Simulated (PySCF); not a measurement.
# SiSn (triplet): changing the method, part 2 of 4

PySCF 2.14.0; each run moves one setting of the base script, with the edits that it forces. The steps go on from the part before.

## Step 3: M062x

Variant 1 changes functional: m06l → m062x.

The input, input.py:

```python
from pyscf import gto, dft
from pyscf.geomopt.geometric_solver import optimize

mol = gto.M(
    atom='Si 0 0 0; Sn 0 0 2.219',
    basis='lanl2dz',
    ecp={'Si': 'lanl2dz', 'Sn': 'lanl2dz'},
    charge=0,
    spin=2,
    verbose=4,
)
mf = dft.UKS(mol, xc='m062x')
mf = mf.newton()
mf.kernel()
g = mf.nuc_grad_method()
g.grid_response = True
mol_eq = optimize(g.as_scanner(), maxsteps=30)
print('optimised geometry (angstrom)')
print(mol_eq.tostring('raw'))
print('orbital energies (hartree):', [e[max(0, n-3):n+3].round(4) for e, n in zip(mf.mo_energy, mol.nelec)])
```

Started as:

```bash
$ OMP_NUM_THREADS=1 python input.py
```

Output:

```text
[... 37 set-up lines left out, the same as in an earlier log ...]
XC functionals = m062x
[... 31 set-up lines left out, the same as in an earlier log ...]
[... the frontier-level lines of each cycle are left out ...]
[... 1 set-up line left out, the same as in an earlier log ...]
[... 1 set-up line left out, the same as in an earlier log ...]
[... 1 set-up line left out, the same as in an earlier log ...]
Initial guess E= -7.01344426454522  |g|= 0.228683
macro= 0  E= -7.08884248197552  delta_E= -0.0753982  |g|= 0.00641423  4 KF 14 JK
macro= 1  E= -7.0888513622468  delta_E= -8.88027e-06  |g|= 0.000151075  4 KF 23 JK
macro= 2  E= -7.08885215858329  delta_E= -7.96336e-07  |g|= 4.97141e-05  2 KF 8 JK
macro= 3  E= -7.0888521590749  delta_E= -4.91617e-10  |g|= 1.20069e-05  1 KF 3 JK
Canonicalize SCF orbitals
macro X = 4  E=-7.0888521590749  |g|= 1.20069e-05  total 12 KF 53 JK
converged SCF energy = -7.0888521590749  <S^2> = 2.0136551  2S+1 = 3.0090896
Create scanner for <class 'pyscf.grad.uks.Gradients'>
Create scanner for <class 'pyscf.soscf.newton_ah.SecondOrderUKS'>
input.py

Current date and time:

#|     Arguments passed to driver run_optimizer():      |#
logIni                    <dir>
maxiter                   30
----------------------------------------------------------
Custom engine selected.
Bonds will be generated from interatomic distances less than 1.20 times sum of covalent radii
6 internal coordinates being used (instead of 6 Cartesians)
Internal coordinate system (atoms numbered from 1):
Distance 1-2
Translation-X 1-2
Translation-Y 1-2
Translation-Z 1-2
Rotation-A 1-2
Rotation-B 1-2
Rotation-C 1-2
> ===== Optimization Info: ====
> Job type: Energy minimization
> Maximum number of optimization cycles: 30
> Initial / maximum trust radius (Angstrom): 0.100 / 0.300
> Convergence Criteria:
> Will converge when all 5 criteria are reached:
>  |Delta-E| < 1.00e-06
>  RMS-Grad  < 3.00e-04
>  Max-Grad  < 4.50e-04
>  RMS-Disp  < 1.20e-03
>  Max-Disp  < 1.80e-03
> === End Optimization Info ===

Geometry optimization cycle 1
Cartesian coordinates (Angstrom)
 Atom        New coordinates             dX        dY        dZ
  Si   0.000000   0.000000   0.000000    0.000000  0.000000  0.000000
  Sn   0.000000   0.000000   2.219000    0.000000  0.000000  0.000000

WARN: Mole.unit (angstrom) is changed to Bohr

New geometry
   1 Si     0.000000000000   0.000000000000   0.000000000000 AA    0.000000000000   0.000000000000   0.000000000000 Bohr
   2 Sn     0.000000000000   0.000000000000   2.219000000000 AA    0.000000000000   0.000000000000   4.193302270410 Bohr

******** <class 'pyscf.scf.hf.SecondOrderUKS_Scanner'> ********
method = SecondOrderUKS_Scanner
initial guess = minao
damping factor = 0
level_shift factor = 0
DIIS = <class 'pyscf.scf.diis.CDIIS'>
diis_start_cycle = 1
diis_space = 8
diis_damp = 0
SCF conv_tol = 1e-09
SCF conv_tol_grad = None
SCF max_cycles = 50
direct_scf = True
direct_scf_tol = 1e-13
number electrons alpha = 5  beta = 3
XC library pyscf.dft.libxc version 7.0.0
    S. Lehtola, C. Steigemann, M. J.T. Oliveira, and M. A.L. Marques.,  SoftwareX 7, 1–5 (2018)
XC functionals = m062x
    Y. Zhao and D. G. Truhlar.,  Theor. Chem. Acc. 120, 215 (2008)
    Y. Zhao and D. G. Truhlar.,  Theor. Chem. Acc. 120, 215 (2008)
radial grids:
    Treutler-Ahlrichs [JCP 102, 346 (1995); DOI:10.1063/1.469408] (M4) radial grids

becke partition: Becke, JCP 88, 2547 (1988); DOI:10.1063/1.454033
pruning grids: <function nwchem_prune>
grids dens level: 3
symmetrized grids: False
atomic radii adjust function: <function treutler_atomic_radii_adjust>
small_rho_cutoff = 0
******** <class 'pyscf.dft.uks.UKS'> Newton solver flags ********
SCF tol = 1e-09
conv_tol_grad = None
max. SCF cycles = 50
direct_scf = True
direct_scf_tol = 1e-13
max_cycle_inner = 12
max_stepsize = 0.05
ah_start_tol = 1e+09
ah_level_shift = 0
ah_conv_tol = 1e-12
ah_lindep = 1e-14
ah_start_cycle = 1
ah_max_cycle = 40
ah_grad_trust_region = 2.5
kf_interval = 4
kf_trust_region = 5
canonicalization = True
Set conv_tol_grad to 3.16228e-05
tot grids = 41144
Initial guess E= -7.08885215901149  |g|= 1.52276e-05
macro= 0  E= -7.08885215932454  delta_E= -3.13049e-10  |g|= 1.52276e-05  1 KF 3 JK
Canonicalize SCF orbitals
macro X = 1  E=-7.08885215932454  |g|= 1.52276e-05  total 2 KF 5 JK
converged SCF energy = -7.08885215932454  <S^2> = 2.0136567  2S+1 = 3.0090907

******** <class 'pyscf.grad.rhf.Gradients_Scanner'> for <class 'pyscf.scf.hf.SecondOrderUKS_Scanner'> ********
unit = Eh/Bohr
grid_response = True
--------------- SecondOrderUKS_Scanner gradients ---------------
         x                y                z
0 Si     0.0000000000     0.0000000000     0.0770956824
1 Sn    -0.0000000000    -0.0000000000    -0.0770956824
----------------------------------------------
cycle 1: E = -7.08885215932  dE = -7.08885  norm(grad) = 0.10903
Step    0 : Gradient = 7.710e-02/7.710e-02 (rms/max) Energy = -7.0888521593
Hessian Eigenvalues: 5.00000e-02 5.00000e-02 5.00000e-02 ... 5.00000e-02 5.00000e-02 1.80629e-01

Geometry optimization cycle 2
Cartesian coordinates (Angstrom)
 Atom        New coordinates             dX        dY        dZ
  Si  -0.000000  -0.000000  -0.100000   -0.000000 -0.000000 -0.100000
  Sn   0.000000   0.000000   2.319000    0.000000  0.000000  0.100000
New geometry
   1 Si    -0.000000000000  -0.000000000000  -0.100000000003 AA   -0.000000000000  -0.000000000000  -0.188972612463 Bohr
   2 Sn     0.000000000000   0.000000000000   2.319000000003 AA    0.000000000000   0.000000000000   4.382274882872 Bohr

******** <class 'pyscf.scf.hf.SecondOrderUKS_Scanner'> ********
method = SecondOrderUKS_Scanner
initial guess = minao
damping factor = 0
level_shift factor = 0
DIIS = <class 'pyscf.scf.diis.CDIIS'>
diis_start_cycle = 1
diis_space = 8
diis_damp = 0
SCF conv_tol = 1e-09
SCF conv_tol_grad = None
SCF max_cycles = 50
direct_scf = True
direct_scf_tol = 1e-13
number electrons alpha = 5  beta = 3
XC library pyscf.dft.libxc version 7.0.0
    S. Lehtola, C. Steigemann, M. J.T. Oliveira, and M. A.L. Marques.,  SoftwareX 7, 1–5 (2018)
XC functionals = m062x
    Y. Zhao and D. G. Truhlar.,  Theor. Chem. Acc. 120, 215 (2008)
    Y. Zhao and D. G. Truhlar.,  Theor. Chem. Acc. 120, 215 (2008)
radial grids:
    Treutler-Ahlrichs [JCP 102, 346 (1995); DOI:10.1063/1.469408] (M4) radial grids

becke partition: Becke, JCP 88, 2547 (1988); DOI:10.1063/1.454033
pruning grids: <function nwchem_prune>
grids dens level: 3
symmetrized grids: False
atomic radii adjust function: <function treutler_atomic_radii_adjust>
small_rho_cutoff = 0
******** <class 'pyscf.dft.uks.UKS'> Newton solver flags ********
SCF tol = 1e-09
conv_tol_grad = None
max. SCF cycles = 50
direct_scf = True
direct_scf_tol = 1e-13
max_cycle_inner = 12
max_stepsize = 0.05
ah_start_tol = 1e+09
ah_level_shift = 0
ah_conv_tol = 1e-12
ah_lindep = 1e-14
ah_start_cycle = 1
ah_max_cycle = 40
ah_grad_trust_region = 2.5
kf_interval = 4
kf_trust_region = 5
canonicalization = True
Set conv_tol_grad to 3.16228e-05
tot grids = 41144
Initial guess E= -7.10312293476221  |g|= 0.0180977
macro= 0  E= -7.1036794280023  delta_E= -0.000556493  |g|= 1.85133e-05  4 KF 16 JK
macro= 1  E= -7.1036793233644  delta_E= 1.04638e-07  |g|= 3.98205e-05  1 KF 6 JK
macro= 2  E= -7.10367932336636  delta_E= -1.96465e-12  |g|= 4.0812e-06  1 KF 2 JK
Canonicalize SCF orbitals
macro X = 3  E=-7.10367932336636  |g|= 4.0812e-06  total 7 KF 28 JK
converged SCF energy = -7.10367932336636  <S^2> = 2.0307068  2S+1 = 3.0204018

******** <class 'pyscf.grad.rhf.Gradients_Scanner'> for <class 'pyscf.scf.hf.SecondOrderUKS_Scanner'> ********
unit = Eh/Bohr
grid_response = True
--------------- SecondOrderUKS_Scanner gradients ---------------
         x                y                z
0 Si    -0.0000000000    -0.0000000000     0.0090383050
1 Sn     0.0000000000     0.0000000000    -0.0090383050
----------------------------------------------
cycle 2: E = -7.10367932337  dE = -0.0148272  norm(grad) = 0.0127821
Step    1 : Displace = 1.000e-01/1.000e-01 (rms/max) Trust = 1.000e-01 (=) Grad = 9.038e-03/9.038e-03 (rms/max) E (change) = -7.1036793234 (-1.483e-02) Quality = 0.913
Hessian Eigenvalues: 5.00000e-02 5.00000e-02 5.00000e-02 ... 5.00000e-02 5.00000e-02 1.80072e-01

Geometry optimization cycle 3
Cartesian coordinates (Angstrom)
 Atom        New coordinates             dX        dY        dZ
  Si   0.000000   0.000000  -0.113280    0.000000  0.000000 -0.013280
  Sn  -0.000000  -0.000000   2.332280   -0.000000 -0.000000  0.013280
New geometry
   1 Si     0.000000000000   0.000000000000  -0.113280419117 AA    0.000000000000   0.000000000000  -0.214068967408 Bohr
   2 Sn    -0.000000000000  -0.000000000000   2.332280419117 AA   -0.000000000000  -0.000000000000   4.407371237818 Bohr

******** <class 'pyscf.scf.hf.SecondOrderUKS_Scanner'> ********
method = SecondOrderUKS_Scanner
initial guess = minao
damping factor = 0
level_shift factor = 0
DIIS = <class 'pyscf.scf.diis.CDIIS'>
diis_start_cycle = 1
diis_space = 8
diis_damp = 0
SCF conv_tol = 1e-09
SCF conv_tol_grad = None
SCF max_cycles = 50
direct_scf = True
direct_scf_tol = 1e-13
number electrons alpha = 5  beta = 3
XC library pyscf.dft.libxc version 7.0.0
    S. Lehtola, C. Steigemann, M. J.T. Oliveira, and M. A.L. Marques.,  SoftwareX 7, 1–5 (2018)
XC functionals = m062x
    Y. Zhao and D. G. Truhlar.,  Theor. Chem. Acc. 120, 215 (2008)
    Y. Zhao and D. G. Truhlar.,  Theor. Chem. Acc. 120, 215 (2008)
radial grids:
    Treutler-Ahlrichs [JCP 102, 346 (1995); DOI:10.1063/1.469408] (M4) radial grids

becke partition: Becke, JCP 88, 2547 (1988); DOI:10.1063/1.454033
pruning grids: <function nwchem_prune>
grids dens level: 3
symmetrized grids: False
atomic radii adjust function: <function treutler_atomic_radii_adjust>
small_rho_cutoff = 0
******** <class 'pyscf.dft.uks.UKS'> Newton solver flags ********
SCF tol = 1e-09
conv_tol_grad = None
max. SCF cycles = 50
direct_scf = True
direct_scf_tol = 1e-13
max_cycle_inner = 12
max_stepsize = 0.05
ah_start_tol = 1e+09
ah_level_shift = 0
ah_conv_tol = 1e-12
ah_lindep = 1e-14
ah_start_cycle = 1
ah_max_cycle = 40
ah_grad_trust_region = 2.5
kf_interval = 4
kf_trust_region = 5
canonicalization = True
Set conv_tol_grad to 3.16228e-05
tot grids = 41144
Initial guess E= -7.10397030180615  |g|= 0.00235943
macro= 0  E= -7.10398101897459  delta_E= -1.07172e-05  |g|= 3.00748e-05  3 KF 10 JK
macro= 1  E= -7.1039810189746  delta_E= -8.88178e-15  |g|= 6.25182e-06  1 KF 2 JK
Canonicalize SCF orbitals
macro X = 2  E=-7.1039810189746  |g|= 6.25182e-06  total 5 KF 15 JK
converged SCF energy = -7.1039810189746  <S^2> = 2.0351171  2S+1 = 3.0233208

******** <class 'pyscf.grad.rhf.Gradients_Scanner'> for <class 'pyscf.scf.hf.SecondOrderUKS_Scanner'> ********
unit = Eh/Bohr
grid_response = True
--------------- SecondOrderUKS_Scanner gradients ---------------
         x                y                z
0 Si    -0.0000000000    -0.0000000000     0.0030531010
1 Sn     0.0000000000     0.0000000000    -0.0030531010
----------------------------------------------
cycle 3: E = -7.10398101897  dE = -0.000301696  norm(grad) = 0.00431774
Step    2 : Displace = 1.328e-02/1.328e-02 (rms/max) Trust = 1.414e-01 (+) Grad = 3.053e-03/3.053e-03 (rms/max) E (change) = -7.1039810190 (-3.017e-04) Quality = 1.330
Hessian Eigenvalues: 5.00000e-02 5.00000e-02 5.00000e-02 ... 5.00000e-02 5.00000e-02 1.19244e-01

Geometry optimization cycle 4
Cartesian coordinates (Angstrom)
 Atom        New coordinates             dX        dY        dZ
  Si   0.000000   0.000000  -0.120055    0.000000  0.000000 -0.006774
  Sn  -0.000000  -0.000000   2.339055   -0.000000 -0.000000  0.006774
New geometry
   1 Si     0.000000000000   0.000000000000  -0.120054868325 AA    0.000000000000   0.000000000000  -0.226870821054 Bohr
   2 Sn    -0.000000000000  -0.000000000000   2.339054868325 AA   -0.000000000000  -0.000000000000   4.420173091464 Bohr

******** <class 'pyscf.scf.hf.SecondOrderUKS_Scanner'> ********
method = SecondOrderUKS_Scanner
initial guess = minao
damping factor = 0
level_shift factor = 0
DIIS = <class 'pyscf.scf.diis.CDIIS'>
diis_start_cycle = 1
diis_space = 8
diis_damp = 0
SCF conv_tol = 1e-09
SCF conv_tol_grad = None
SCF max_cycles = 50
direct_scf = True
direct_scf_tol = 1e-13
number electrons alpha = 5  beta = 3
XC library pyscf.dft.libxc version 7.0.0
    S. Lehtola, C. Steigemann, M. J.T. Oliveira, and M. A.L. Marques.,  SoftwareX 7, 1–5 (2018)
XC functionals = m062x
    Y. Zhao and D. G. Truhlar.,  Theor. Chem. Acc. 120, 215 (2008)
    Y. Zhao and D. G. Truhlar.,  Theor. Chem. Acc. 120, 215 (2008)
radial grids:
    Treutler-Ahlrichs [JCP 102, 346 (1995); DOI:10.1063/1.469408] (M4) radial grids

becke partition: Becke, JCP 88, 2547 (1988); DOI:10.1063/1.454033
pruning grids: <function nwchem_prune>
grids dens level: 3
symmetrized grids: False
atomic radii adjust function: <function treutler_atomic_radii_adjust>
small_rho_cutoff = 0
******** <class 'pyscf.dft.uks.UKS'> Newton solver flags ********
SCF tol = 1e-09
conv_tol_grad = None
max. SCF cycles = 50
direct_scf = True
direct_scf_tol = 1e-13
max_cycle_inner = 12
max_stepsize = 0.05
ah_start_tol = 1e+09
ah_level_shift = 0
ah_conv_tol = 1e-12
ah_lindep = 1e-14
ah_start_cycle = 1
ah_max_cycle = 40
ah_grad_trust_region = 2.5
kf_interval = 4
kf_trust_region = 5
canonicalization = True
Set conv_tol_grad to 3.16228e-05
tot grids = 41144
Initial guess E= -7.10402015029871  |g|= 0.00119749
macro= 0  E= -7.10402301203369  delta_E= -2.86173e-06  |g|= 1.51389e-05  3 KF 10 JK
macro= 1  E= -7.10402301203369  delta_E= -1.77636e-15  |g|= 3.02031e-06  1 KF 2 JK
Canonicalize SCF orbitals
macro X = 2  E=-7.10402301203369  |g|= 3.02031e-06  total 5 KF 15 JK
converged SCF energy = -7.10402301203369  <S^2> = 2.0377255  2S+1 = 3.0250458

******** <class 'pyscf.grad.rhf.Gradients_Scanner'> for <class 'pyscf.scf.hf.SecondOrderUKS_Scanner'> ********
unit = Eh/Bohr
grid_response = True
--------------- SecondOrderUKS_Scanner gradients ---------------
         x                y                z
0 Si    -0.0000000000    -0.0000000000     0.0002176755
1 Sn     0.0000000000     0.0000000000    -0.0002176755
----------------------------------------------
cycle 4: E = -7.10402301203  dE = -4.19931e-05  norm(grad) = 0.00030784
Step    3 : Displace = 6.774e-03/6.774e-03 (rms/max) Trust = 2.000e-01 (+) Grad = 2.177e-04/2.177e-04 (rms/max) E (change) = -7.1040230120 (-4.199e-05) Quality = 1.074
Hessian Eigenvalues: 5.00000e-02 5.00000e-02 5.00000e-02 ... 5.00000e-02 5.00000e-02 1.10743e-01

Geometry optimization cycle 5
Cartesian coordinates (Angstrom)
 Atom        New coordinates             dX        dY        dZ
  Si   0.000000   0.000000  -0.120575    0.000000  0.000000 -0.000520
  Sn  -0.000000  -0.000000   2.339575   -0.000000 -0.000000  0.000520
New geometry
   1 Si     0.000000000000   0.000000000000  -0.120574942597 AA    0.000000000000   0.000000000000  -0.227853618994 Bohr
   2 Sn    -0.000000000000  -0.000000000000   2.339574942597 AA   -0.000000000000  -0.000000000000   4.421155889404 Bohr

******** <class 'pyscf.scf.hf.SecondOrderUKS_Scanner'> ********
method = SecondOrderUKS_Scanner
initial guess = minao
damping factor = 0
level_shift factor = 0
DIIS = <class 'pyscf.scf.diis.CDIIS'>
diis_start_cycle = 1
diis_space = 8
diis_damp = 0
SCF conv_tol = 1e-09
SCF conv_tol_grad = None
SCF max_cycles = 50
direct_scf = True
direct_scf_tol = 1e-13
number electrons alpha = 5  beta = 3
XC library pyscf.dft.libxc version 7.0.0
    S. Lehtola, C. Steigemann, M. J.T. Oliveira, and M. A.L. Marques.,  SoftwareX 7, 1–5 (2018)
XC functionals = m062x
    Y. Zhao and D. G. Truhlar.,  Theor. Chem. Acc. 120, 215 (2008)
    Y. Zhao and D. G. Truhlar.,  Theor. Chem. Acc. 120, 215 (2008)
radial grids:
    Treutler-Ahlrichs [JCP 102, 346 (1995); DOI:10.1063/1.469408] (M4) radial grids

becke partition: Becke, JCP 88, 2547 (1988); DOI:10.1063/1.454033
pruning grids: <function nwchem_prune>
grids dens level: 3
symmetrized grids: False
atomic radii adjust function: <function treutler_atomic_radii_adjust>
small_rho_cutoff = 0
******** <class 'pyscf.dft.uks.UKS'> Newton solver flags ********
SCF tol = 1e-09
conv_tol_grad = None
max. SCF cycles = 50
direct_scf = True
direct_scf_tol = 1e-13
max_cycle_inner = 12
max_stepsize = 0.05
ah_start_tol = 1e+09
ah_level_shift = 0
ah_conv_tol = 1e-12
ah_lindep = 1e-14
ah_start_cycle = 1
ah_max_cycle = 40
ah_grad_trust_region = 2.5
kf_interval = 4
kf_trust_region = 5
canonicalization = True
Set conv_tol_grad to 3.16228e-05
tot grids = 41144
Initial guess E= -7.10402324938651  |g|= 9.1702e-05
macro= 0  E= -7.10402326594917  delta_E= -1.65627e-08  |g|= 1.76269e-05  2 KF 6 JK
macro= 1  E= -7.10402326594917  delta_E= 0  |g|= 1.26213e-05  1 KF 2 JK
Canonicalize SCF orbitals
macro X = 2  E=-7.10402326594917  |g|= 1.26213e-05  total 4 KF 11 JK
converged SCF energy = -7.10402326594917  <S^2> = 2.0378942  2S+1 = 3.0251573

******** <class 'pyscf.grad.rhf.Gradients_Scanner'> for <class 'pyscf.scf.hf.SecondOrderUKS_Scanner'> ********
unit = Eh/Bohr
grid_response = True
--------------- SecondOrderUKS_Scanner gradients ---------------
         x                y                z
0 Si    -0.0000000000    -0.0000000000     0.0000065170
1 Sn     0.0000000000     0.0000000000    -0.0000065170
----------------------------------------------
cycle 5: E = -7.10402326595  dE = -2.53915e-07  norm(grad) = 9.21649e-06
Step    4 : Displace = 5.201e-04/5.201e-04 (rms/max) Trust = 2.828e-01 (+) Grad = 6.517e-06/6.517e-06 (rms/max) E (change) = -7.1040232659 (-2.539e-07) Quality = 1.187
Hessian Eigenvalues: 5.00000e-02 5.00000e-02 5.00000e-02 ... 5.00000e-02 5.00000e-02 1.10743e-01
Converged! =D

    #| If this code has benefited your research, please support us by citing: |#
    #| Wang, L.-P.; Song, C.C. (2016) "Geometry optimization made simple with |#
    #| translation and rotation coordinates", J. Chem, Phys. 144, 214108.     |#
    #|                                     |#
optimised geometry (angstrom)
Si          0.00000000        0.00000000       -0.12057494
Sn         -0.00000000       -0.00000000        2.33957494
orbital energies (hartree): [array([-0.2651, -0.2611, -0.2508, -0.0473, -0.0355,  0.0741]), array([-0.5626, -0.352 , -0.2332, -0.1259, -0.1086, -0.0242])]
```

It took 22 s on 1 thread of Arm Neoverse N1, shared host; peak memory 0.25 GiB.

This run: at the starting geometry E(SCF) = -7.088852 Eh, 4 macro-iterations, ⟨S²⟩ = 2.014, optimised bond 2.460 Å in 5 steps; the optimisation lowers the energy by 0.413 eV.

Along the way:

```
step  energy from step 1 (hartree)
   1                      0.000000
   2                     -0.014827
   3                     -0.015129
   4                     -0.015171
   5                     -0.015171
```

The bond:

```
   bond  before (Å)  after (Å)  change (Å)
Si1–Sn2       2.219      2.460      +0.241
```

(Part 2 of 4 ends here.)
